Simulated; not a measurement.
# C₂H₈HfO₃Se: one molecule under many settings

Aim: run C₂H₈HfO₃Se under a spread of inputs, and see what each costs and gives.

Computed with an electronic-structure code, Gaussian basis. Level: the settings change from run to run.

**1. The molecule**

The geometry comes from an earlier relaxation with PBE0-D4 in a triple-zeta def2 set; it is a stationary point, not always the lowest conformer. Hf takes a core potential in def2 sets; no spin-orbit term is included.

SMILES `C[O][Hf]([OH])([SeH])[O]C`, 15 atoms, charge 0, spin multiplicity 1.

Atoms are counted from 1 here; the program's logs count them from 0.

Bond lengths: C1–O2 1.389 Å, C1–H8 1.095 Å, C1–H9 1.095 Å, C1–H10 1.094 Å, O2–Hf3 1.906 Å, Hf3–O4 1.921 Å, Hf3–Se5 2.621 Å, Hf3–O6 1.910 Å, O4–H11 0.951 Å, Se5–H12 1.472 Å, O6–C7 1.387 Å, C7–H13 1.095 Å, C7–H14 1.095 Å, C7–H15 1.095 Å. Angles: O2–C1–H8 110.7°, O2–C1–H9 110.8°, O2–C1–H10 110.1°, H8–C1–H9 108.5°, H8–C1–H10 108.3°, H9–C1–H10 108.4°, C1–O2–Hf3 172.6°, O2–Hf3–O4 112.8°, O2–Hf3–Se5 104.0°, O2–Hf3–O6 110.8°, O4–Hf3–Se5 110.2°, O4–Hf3–O6 109.3°, Se5–Hf3–O6 109.5°, Hf3–O4–H11 170.2°, Hf3–Se5–H12 90.4°, Hf3–O6–C7 179.2°, O6–C7–H13 110.4°, O6–C7–H14 110.7° and more.

Geometry (Å):

```
C     2.1583   -1.2498    1.5651
O     1.4225   -0.7145    0.5156
Hf    0.2142   -0.0757   -0.8133
O    -0.3307   -1.4449   -2.0448
Se    1.5734    1.7821   -2.0664
O    -1.3336    0.6995   -0.0073
C    -2.4544    1.2524    0.5945
H     2.2456   -2.3362    1.4609
H     1.6812   -1.0297    2.5258
H     3.1659   -0.8230    1.5746
H    -0.5276   -2.2252   -2.5508
H     0.4798    1.9429   -3.0379
H    -2.4857    2.3332    0.4214
H    -3.3700    0.8107    0.1868
H    -2.4392    1.0782    1.6758
```

**2. wB97X/def2-TZVPD**

Contents of in.yaml:

```yaml
crystal:
  periodic: [false, false, false]
  atoms:
    - {symbol: C, position_ang: [2.158317, -1.249830, 1.565109]}
    - {symbol: O, position_ang: [1.422531, -0.714468, 0.515567]}
    - {symbol: Hf, position_ang: [0.214244, -0.075717, -0.813274]}
    - {symbol: O, position_ang: [-0.330696, -1.444936, -2.044808]}
    - {symbol: Se, position_ang: [1.573445, 1.782052, -2.066447]}
    - {symbol: O, position_ang: [-1.333611, 0.699532, -0.007342]}
    - {symbol: C, position_ang: [-2.454371, 1.252449, 0.594538]}
    - {symbol: H, position_ang: [2.245642, -2.336220, 1.460929]}
    - {symbol: H, position_ang: [1.681242, -1.029692, 2.525751]}
    - {symbol: H, position_ang: [3.165947, -0.822959, 1.574628]}
    - {symbol: H, position_ang: [-0.527620, -2.225219, -2.550751]}
    - {symbol: H, position_ang: [0.479794, 1.942890, -3.037928]}
    - {symbol: H, position_ang: [-2.485750, 2.333214, 0.421437]}
    - {symbol: H, position_ang: [-3.369958, 0.810665, 0.186829]}
    - {symbol: H, position_ang: [-2.439156, 1.078248, 1.675750]}
basis:
  gaussian: {orbitals: def2-TZVPD}
hamiltonian: {xc: {name: wB97X}}
output: {forces: true}
```

Run with:

```bash
> dft run in.yaml --threads 2 --pin off --events-out ev --progress --plain --max-ram 31744MiB --backend cuda --devices 0, --max-vram 18GiB
```

Log, shortened:

```text
Functional definition: wB97X
  name "wB97X"
  cite "Chai & Head-Gordon, J. Chem. Phys. 128, 084106 (2008) doi:10.1063/1.2834918"
  cite "Becke, J. Chem. Phys. 107, 8554 (1997) doi:10.1063/1.475007"
[...]
  # The coefficients of nought are those of the uniform gas.
[...]
      + exact_x_lr(omega)
[...]
      + integral(e_c_pw_opposite_spin*poly(b97_u_opposite, 1, cos1, cos2, cos3, cos4))
2130 factors; their error is unknown
691 factors; integrals over basis functions are off by at most 2.8e-5 eV
[...]
mean field -75011.34398461 eV, -2756.6160469192 hartree, gradient 5.3e-5 eV, S^2 0.000000; 0 other end points of the search recorded, 0 dependent functions left out
[...]
reference -75011.34391469 eV, -2756.6160443497 hartree; 45, 45 occupied and 321, 321 virtual orbitals, 2130 factors
Total energy: -75011.34391469 eV, -2756.6160443497 hartree
Atom 0 at     2.158317    -1.249830     1.565109 Å, force     0.190124    -0.115441     0.231767 eV/Å
Atom 1 at     1.422531    -0.714468     0.515567 Å, force    -0.001712    -0.028953     0.009804 eV/Å
Atom 2 at     0.214244    -0.075717    -0.813274 Å, force     0.135853     0.199534    -0.086873 eV/Å
Atom 3 at    -0.330696    -1.444936    -2.044808 Å, force    -0.075944    -0.237935    -0.175229 eV/Å
Atom 4 at     1.573445     1.782052    -2.066447 Å, force    -0.055649     0.042811    -0.105956 eV/Å
Atom 5 at    -1.333611     0.699532    -0.007342 Å, force    -0.018680    -0.009389     0.002300 eV/Å
Atom 6 at    -2.454371     1.252449     0.594538 Å, force    -0.263198     0.134874     0.141102 eV/Å
Atom 7 at     2.245642    -2.336220     1.460929 Å, force    -0.008625     0.043790    -0.000385 eV/Å
Atom 8 at     1.681242    -1.029692     2.525751 Å, force     0.012182    -0.006199    -0.042241 eV/Å
Atom 9 at     3.165947    -0.822959     1.574628 Å, force    -0.040837    -0.016241    -0.001046 eV/Å
Atom 10 at    -0.527620    -2.225219    -2.550751 Å, force    -0.001719     0.018681    -0.000140 eV/Å
Atom 11 at     0.479794     1.942890    -3.037928 Å, force     0.076528     0.002578     0.054830 eV/Å
Atom 12 at    -2.485750     2.333214     0.421437 Å, force     0.004716    -0.045546     0.004453 eV/Å
Atom 13 at    -3.369958     0.810665     0.186829 Å, force     0.042139     0.014229     0.013623 eV/Å
Atom 14 at    -2.439156     1.078248     1.675750 Å, force     0.004823     0.003205    -0.046008 eV/Å
Dipole moment:    -0.398060    -0.526097     0.369600 e Å
```

It took 4.7 s on 1 × H100 (card shared with other runs) with 2 threads of AMD EPYC 7R13, shared host; peak host memory 1.1 GiB.

Largest force 0.328 eV/Å, dipole 3.63 D.

**3. B97M-V/def2-TZVPD**

Options: unrestricted orbitals.

Changes to in.yaml since step 2:

```diff
@@ -20,3 +20,4 @@
   gaussian: {orbitals: def2-TZVPD}
-hamiltonian: {xc: {name: wB97X}}
+magnetization: {spin_polarized: true, initial_magnetization: 0}
+hamiltonian: {xc: {name: B97M-V}}
 output: {forces: true}
```

The command is unchanged.

Log, shortened:

```text
Functional definition: B97M-V
  name "B97M-V"
  cite "Mardirossian & Head-Gordon, J. Chem. Phys. 142, 074111 (2015) doi:10.1063/1.4907719"
  cite "Becke, J. Chem. Phys. 107, 8554 (1997) doi:10.1063/1.475007"
  cite "Vydrov & Van Voorhis, J. Chem. Phys. 133, 244103 (2010) doi:10.1063/1.3521275"
  # Of w^i u^j: cxij and so on, Table III.
[...]
  gx(w, u) = cx00 + cx01*u + cx02*u^2 + (cx10 + cx11*u)*w
  gss(w, u) = css00 + css02*u^2 + css10*w + (css32*w^3 + css42*w^4)*u^2
  gos(w, u) = cos00 + cos01*u + cos03*u^3 + cos10*w + cos32*w^3*u^2
[...]
      + integral(e_c_pw_mod_opposite_spin*gos(b97_w_opposite, b97_u_opposite)) + vv10(b, c)
2098 factors; their error is unknown
[...]
mean field -74998.38870259 eV, -2756.1399490864 hartree, gradient 2.3e-5 eV, S^2 0.000000; 0 other end points of the search recorded, 0 dependent functions left out
[...]
Atom 5 at    -1.333611     0.699532    -0.007342 Å, force    -0.188321     0.092315     0.094029 eV/Å
Atom 6 at    -2.454371     1.252449     0.594538 Å, force    -0.148964     0.076223     0.078291 eV/Å
Atom 7 at     2.245642    -2.336220     1.460929 Å, force    -0.007540     0.178332     0.027360 eV/Å
Atom 8 at     1.681242    -1.029692     2.525751 Å, force     0.087458    -0.042554    -0.150071 eV/Å
Atom 9 at     3.165947    -0.822959     1.574628 Å, force    -0.165937    -0.078467     0.008240 eV/Å
Atom 10 at    -0.527620    -2.225219    -2.550751 Å, force     0.015315     0.079993     0.051592 eV/Å
Atom 11 at     0.479794     1.942890    -3.037928 Å, force     0.027170     0.006419     0.016146 eV/Å
Atom 12 at    -2.485750     2.333214     0.421437 Å, force    -0.007695    -0.176031     0.035934 eV/Å
Atom 13 at    -3.369958     0.810665     0.186829 Å, force     0.141674     0.079584     0.074876 eV/Å
Atom 14 at    -2.439156     1.078248     1.675750 Å, force    -0.014313     0.034511    -0.174836 eV/Å
Dipole moment:    -0.373035    -0.511646     0.353067 e Å
```

Wall time 6.5 s (1 × H100 (card shared with other runs) with 2 threads of AMD EPYC 7R13, shared host); peak host memory 1.3 GiB.

Largest force 0.325 eV/Å, dipole 3.48 D, ⟨S²⟩ 0.000.

**4. r2SCANh/def2-TZVPP**

Options: coordinates scaled by 1.25, finite nuclei, D4 dispersion.

Contents of in.yaml:

```yaml
crystal:
  periodic: [false, false, false]
  atoms:
    - {symbol: C, position_ang: [2.697896, -1.562287, 1.956386]}
    - {symbol: O, position_ang: [1.778164, -0.893085, 0.644459]}
    - {symbol: Hf, position_ang: [0.267805, -0.094646, -1.016592]}
    - {symbol: O, position_ang: [-0.413370, -1.806170, -2.556010]}
    - {symbol: Se, position_ang: [1.966806, 2.227565, -2.583059]}
    - {symbol: O, position_ang: [-1.667013, 0.874415, -0.009177]}
    - {symbol: C, position_ang: [-3.067964, 1.565561, 0.743173]}
    - {symbol: H, position_ang: [2.807053, -2.920275, 1.826162]}
    - {symbol: H, position_ang: [2.101552, -1.287115, 3.157188]}
    - {symbol: H, position_ang: [3.957434, -1.028699, 1.968286]}
    - {symbol: H, position_ang: [-0.659525, -2.781523, -3.188438]}
    - {symbol: H, position_ang: [0.599743, 2.428612, -3.797410]}
    - {symbol: H, position_ang: [-3.107188, 2.916517, 0.526796]}
    - {symbol: H, position_ang: [-4.212447, 1.013332, 0.233537]}
    - {symbol: H, position_ang: [-3.048945, 1.347811, 2.094687]}
basis:
  gaussian: {orbitals: def2-TZVPP, nuclear_model: gaussian}
hamiltonian: {xc: {name: r2SCANh}, dispersion: d4}
output: {forces: true}
```

Same command.

Log, shortened:

```text
Functional definition: r2SCANh
  name "r2SCANh"
  cite "Bursch, Neugebauer, Ehlert & Grimme, J. Chem. Phys. 156, 134105 (2022) doi:10.1063/5.0086040"
  cite "Furness, Kaplan, Ning, Perdew & Sun, J. Phys. Chem. Lett. 11, 8208 (2020) doi:10.1021/acs.jpclett.0c02405"
  cite "Furness, Kaplan, Ning, Perdew & Sun, J. Phys. Chem. Lett. 11, 9248 (2020) doi:10.1021/acs.jpclett.0c03077"
  parent r2scan
[...]
2033 factors; their error is unknown
[...]
mean field -74990.48688386 eV, -2755.8495626043 hartree, gradient 6.0e-5 eV, S^2 0.000000; 0 other end points of the search recorded, 0 dependent functions left out
[...]
reference -74990.48690292 eV, -2755.8495633046 hartree; 45, 45 occupied and 326, 326 virtual orbitals, 2033 factors
Total energy: -74990.56930929 eV, -2755.8525916827 hartree
Atom 0 at     2.697896    -1.562287     1.956386 Å, force     0.243227    -0.247155     0.480911 eV/Å
[...]
Atom 5 at    -1.667013     0.874415    -0.009177 Å, force     0.015052     0.020615     0.008448 eV/Å
Atom 6 at    -3.067964     1.565561     0.743173 Å, force    -0.442600     0.252650     0.240647 eV/Å
Atom 7 at     2.807053    -2.920275     1.826162 Å, force    -0.574715     4.635383     0.137559 eV/Å
Atom 8 at     2.101552    -1.287115     3.157188 Å, force     1.764924    -0.767640    -4.252903 eV/Å
Atom 9 at     3.957434    -1.028699     1.968286 Å, force    -4.390329    -1.600277    -0.358756 eV/Å
Atom 10 at    -0.659525    -2.781523    -3.188438 Å, force     1.382055     4.974218     3.423755 eV/Å
Atom 11 at     0.599743     2.428612    -3.797410 Å, force     2.561890    -0.436343     2.347856 eV/Å
Atom 12 at    -3.107188     2.916517     0.526796 Å, force     0.448846    -4.621400     0.542320 eV/Å
Atom 13 at    -4.212447     1.013332     0.233537 Å, force     4.098418     1.660959     1.509520 eV/Å
Atom 14 at    -3.048945     1.347811     2.094687 Å, force     0.258069     0.556001    -4.629193 eV/Å
Dipole moment:    -0.339154    -0.407614     0.525373 e Å
```

It took 3.7 s on 1 × H100 (card shared with other runs) with 2 threads of AMD EPYC 7R13, shared host; peak host memory 1 GiB.

Largest force 6.195 eV/Å, dipole 3.59 D.

**5. B2GP-PLYP/def2-SVP**

Set apart from the defaults: charge -1, multiplicity 2, coordinates scaled by 0.92.

Contents of in.yaml:

```yaml
crystal:
  periodic: [false, false, false]
  atoms:
    - {symbol: C, position_ang: [1.985651, -1.149843, 1.439900]}
    - {symbol: O, position_ang: [1.308728, -0.657310, 0.474321]}
    - {symbol: Hf, position_ang: [0.197104, -0.069660, -0.748212]}
    - {symbol: O, position_ang: [-0.304240, -1.329341, -1.881223]}
    - {symbol: Se, position_ang: [1.447569, 1.639488, -1.901131]}
    - {symbol: O, position_ang: [-1.226922, 0.643569, -0.006754]}
    - {symbol: C, position_ang: [-2.258022, 1.152253, 0.546975]}
    - {symbol: H, position_ang: [2.065991, -2.149322, 1.344055]}
    - {symbol: H, position_ang: [1.546742, -0.947317, 2.323691]}
    - {symbol: H, position_ang: [2.912671, -0.757122, 1.448658]}
    - {symbol: H, position_ang: [-0.485410, -2.047201, -2.346691]}
    - {symbol: H, position_ang: [0.441411, 1.787459, -2.794894]}
    - {symbol: H, position_ang: [-2.286890, 2.146557, 0.387722]}
    - {symbol: H, position_ang: [-3.100361, 0.745812, 0.171883]}
    - {symbol: H, position_ang: [-2.244024, 0.991989, 1.541690]}
basis:
  gaussian: {orbitals: def2-SVP}
total_charge: -1
magnetization: {spin_polarized: true, initial_magnetization: 1}
hamiltonian: {xc: {name: B2GP-PLYP}}
output: {forces: true}
```

Run with:

```bash
> dft run in.yaml --threads 2 --pin off --events-out ev --progress --plain --max-ram 31744MiB --backend cpu
```

Log, shortened:

```text
Functional definition: B2GP-PLYP
  name "B2GP-PLYP"
  cite "Karton, Tarnopolsky, Lamère, Schatz & Martin, J. Phys. Chem. A 112, 12868 (2008) doi:10.1021/jp801805p"
  cite "Becke, Phys. Rev. A 38, 3098 (1988) doi:10.1103/PhysRevA.38.3098"
  cite "Lee, Yang & Parr, Phys. Rev. B 37, 785 (1988) doi:10.1103/PhysRevB.37.785"
[...]
1712 factors; integrals over basis functions are off by at most 1.2e-3 eV
[...]
mean field -74944.17468115 eV, -2754.1476205463 hartree, gradient 7.4e-6 eV, S^2 0.750670; 6 other end points of the search recorded, 0 dependent functions left out
14 core orbitals not correlated: weight in the atoms' cores, before any rotation towards them, 1.000 or more for the frozen orbitals, at most 0.000 for the correlated occupied ones
reference -74944.17485351 eV, -2754.1476268801 hartree; 32, 31 occupied and 128, 129 virtual orbitals, 1712 factors
[...]
Atom 5 at    -1.226922     0.643569    -0.006754 Å, force    -0.949647     0.826989     0.434793 eV/Å
Atom 6 at    -2.258022     1.152253     0.546975 Å, force    -1.092018     0.446866     0.553650 eV/Å
Atom 7 at     2.065991    -2.149322     1.344055 Å, force     0.493538    -4.341651    -0.142926 eV/Å
Atom 8 at     1.546742    -0.947317     2.323691 Å, force    -1.684403     0.702515     3.978790 eV/Å
Atom 9 at     2.912671    -0.757122     1.448658 Å, force     4.108986     1.510734     0.317592 eV/Å
Atom 10 at    -0.485410    -2.047201    -2.346691 Å, force    -1.358931    -4.963781    -3.157713 eV/Å
Atom 11 at     0.441411     1.787459    -2.794894 Å, force    -2.543058     0.398238    -2.300265 eV/Å
Atom 12 at    -2.286890     2.146557     0.387722 Å, force    -0.422109     4.339599    -0.518263 eV/Å
Atom 13 at    -3.100361     0.745812     0.171883 Å, force    -3.818376    -1.570065    -1.410409 eV/Å
Atom 14 at    -2.244024     0.991989     1.541690 Å, force    -0.227497    -0.554411     4.340209 eV/Å
Dipole moment:     0.103456     0.302585     0.169183 e Å
```

Wall time 68 s (2 threads of AMD EPYC 7R13, shared host); peak memory 1.2 GiB.

Largest force 6.038 eV/Å, ⟨S²⟩ 0.751.

**6. r2SCANh/def2-TZVPP**

Set apart from the defaults: charge -1, multiplicity 2, D3(BJ) with three-body dispersion.

Contents of in.yaml:

```yaml
crystal:
  periodic: [false, false, false]
  atoms:
    - {symbol: C, position_ang: [2.158317, -1.249830, 1.565109]}
    - {symbol: O, position_ang: [1.422531, -0.714468, 0.515567]}
    - {symbol: Hf, position_ang: [0.214244, -0.075717, -0.813274]}
    - {symbol: O, position_ang: [-0.330696, -1.444936, -2.044808]}
    - {symbol: Se, position_ang: [1.573445, 1.782052, -2.066447]}
    - {symbol: O, position_ang: [-1.333611, 0.699532, -0.007342]}
    - {symbol: C, position_ang: [-2.454371, 1.252449, 0.594538]}
    - {symbol: H, position_ang: [2.245642, -2.336220, 1.460929]}
    - {symbol: H, position_ang: [1.681242, -1.029692, 2.525751]}
    - {symbol: H, position_ang: [3.165947, -0.822959, 1.574628]}
    - {symbol: H, position_ang: [-0.527620, -2.225219, -2.550751]}
    - {symbol: H, position_ang: [0.479794, 1.942890, -3.037928]}
    - {symbol: H, position_ang: [-2.485750, 2.333214, 0.421437]}
    - {symbol: H, position_ang: [-3.369958, 0.810665, 0.186829]}
    - {symbol: H, position_ang: [-2.439156, 1.078248, 1.675750]}
basis:
  gaussian: {orbitals: def2-TZVPP}
total_charge: -1
magnetization: {spin_polarized: true, initial_magnetization: 1}
hamiltonian: {xc: {name: r2SCANh}, dispersion: d3bjatm}
output: {forces: true}
```

Run with:

```bash
> dft run in.yaml --threads 2 --pin off --events-out ev --progress --plain --max-ram 31744MiB --backend cuda --devices 0, --max-vram 18GiB
```

Log, shortened:

```text
Functional definition: r2SCANh
  name "r2SCANh"
  cite "Bursch, Neugebauer, Ehlert & Grimme, J. Chem. Phys. 156, 134105 (2022) doi:10.1063/5.0086040"
  cite "Furness, Kaplan, Ning, Perdew & Sun, J. Phys. Chem. Lett. 11, 8208 (2020) doi:10.1021/acs.jpclett.0c02405"
  cite "Furness, Kaplan, Ning, Perdew & Sun, J. Phys. Chem. Lett. 11, 9248 (2020) doi:10.1021/acs.jpclett.0c03077"
  parent r2scan
[...]
2033 factors; their error is unknown
[...]
mean field -75005.98716414 eV, -2756.4191873980 hartree, gradient 1.1e-5 eV, S^2 0.751403; 8 other end points of the search recorded, 0 dependent functions left out
[...]
reference -75005.98719181 eV, -2756.4191884148 hartree; 46, 45 occupied and 325, 326 virtual orbitals, 2033 factors
Total energy: -75006.09080413 eV, -2756.4229960976 hartree
Atom 0 at     2.158317    -1.249830     1.565109 Å, force    -0.105875     0.067198    -0.180936 eV/Å
[...]
Atom 5 at    -1.333611     0.699532    -0.007342 Å, force    -0.418341     0.334411     0.137775 eV/Å
Atom 6 at    -2.454371     1.252449     0.594538 Å, force     0.202936    -0.098073    -0.135479 eV/Å
Atom 7 at     2.245642    -2.336220     1.460929 Å, force    -0.032144    -0.020787    -0.018203 eV/Å
Atom 8 at     1.681242    -1.029692     2.525751 Å, force    -0.050137     0.013766     0.013930 eV/Å
Atom 9 at     3.165947    -0.822959     1.574628 Å, force     0.026271     0.036192    -0.020265 eV/Å
Atom 10 at    -0.527620    -2.225219    -2.550751 Å, force    -0.039150    -0.191437    -0.065975 eV/Å
Atom 11 at     0.479794     1.942890    -3.037928 Å, force    -0.345531     0.017327    -0.294321 eV/Å
Atom 12 at    -2.485750     2.333214     0.421437 Å, force    -0.000084     0.022692    -0.007679 eV/Å
Atom 13 at    -3.369958     0.810665     0.186829 Å, force    -0.011303    -0.020964    -0.018219 eV/Å
Atom 14 at    -2.439156     1.078248     1.675750 Å, force     0.028767    -0.027257     0.039635 eV/Å
Dipole moment:    -0.164072    -0.081501     0.293131 e Å
```

Wall time 12 s (1 × H100 (card shared with other runs) with 2 threads of AMD EPYC 7R13, shared host); peak host memory 1.1 GiB.

Largest force 0.625 eV/Å, ⟨S²⟩ 0.751.

**7. revPBE/def2-TZVPP**

This run has the search for lower states set to off.

Changes to in.yaml since step 6:

```diff
@@ -20,5 +20,4 @@
   gaussian: {orbitals: def2-TZVPP}
-total_charge: -1
-magnetization: {spin_polarized: true, initial_magnetization: 1}
-hamiltonian: {xc: {name: r2SCANh}, dispersion: d3bjatm}
+hamiltonian: {xc: {name: revPBE}}
+scf: {lower_state_search: off}
 output: {forces: true}
```

Same command.

Log, shortened:

```text
Functional definition: revPBE
  name "revPBE"
  cite "Zhang & Yang, Phys. Rev. Lett. 80, 890 (1998) doi:10.1103/PhysRevLett.80.890"
  cite "Perdew, Burke & Ernzerhof, Phys. Rev. Lett. 77, 3865 (1996) doi:10.1103/PhysRevLett.77.3865"
[...]
2030 factors; their error is unknown
[...]
mean field -75005.24819079 eV, -2756.3920306282 hartree, gradient 3.2e-6 eV, S^2 0.000000; 0 other end points of the search recorded, 0 dependent functions left out
[...]
reference -75005.24826638 eV, -2756.3920334060 hartree; 45, 45 occupied and 326, 326 virtual orbitals, 2030 factors
Total energy: -75005.24826638 eV, -2756.3920334060 hartree
Atom 0 at     2.158317    -1.249830     1.565109 Å, force     0.176483    -0.145934     0.274780 eV/Å
Atom 1 at     1.422531    -0.714468     0.515567 Å, force    -0.014590     0.100272    -0.160735 eV/Å
[...]
Atom 7 at     2.245642    -2.336220     1.460929 Å, force     0.043085    -0.283141     0.001789 eV/Å
Atom 8 at     1.681242    -1.029692     2.525751 Å, force    -0.096154     0.040005     0.267766 eV/Å
Atom 9 at     3.165947    -0.822959     1.574628 Å, force     0.265060     0.092668     0.025762 eV/Å
Atom 10 at    -0.527620    -2.225219    -2.550751 Å, force    -0.099713    -0.406440    -0.245522 eV/Å
Atom 11 at     0.479794     1.942890    -3.037928 Å, force    -0.201971     0.039097    -0.189271 eV/Å
Atom 12 at    -2.485750     2.333214     0.421437 Å, force    -0.036499     0.280571    -0.027510 eV/Å
Atom 13 at    -3.369958     0.810665     0.186829 Å, force    -0.258985    -0.094056    -0.084557 eV/Å
Atom 14 at    -2.439156     1.078248     1.675750 Å, force    -0.027705    -0.027357     0.284496 eV/Å
Dipole moment:    -0.375408    -0.515148     0.355098 e Å
Checks for a lower state left out: stability, starts, cluster_reference, orbital_swaps, neighbouring_geometries, increment
```

It took 3.3 s on 1 × H100 (card shared with other runs) with 2 threads of AMD EPYC 7R13, shared host; peak host memory 0.91 GiB.

Largest force 0.485 eV/Å, dipole 3.50 D.

(Part 1 of 2 ends here.)
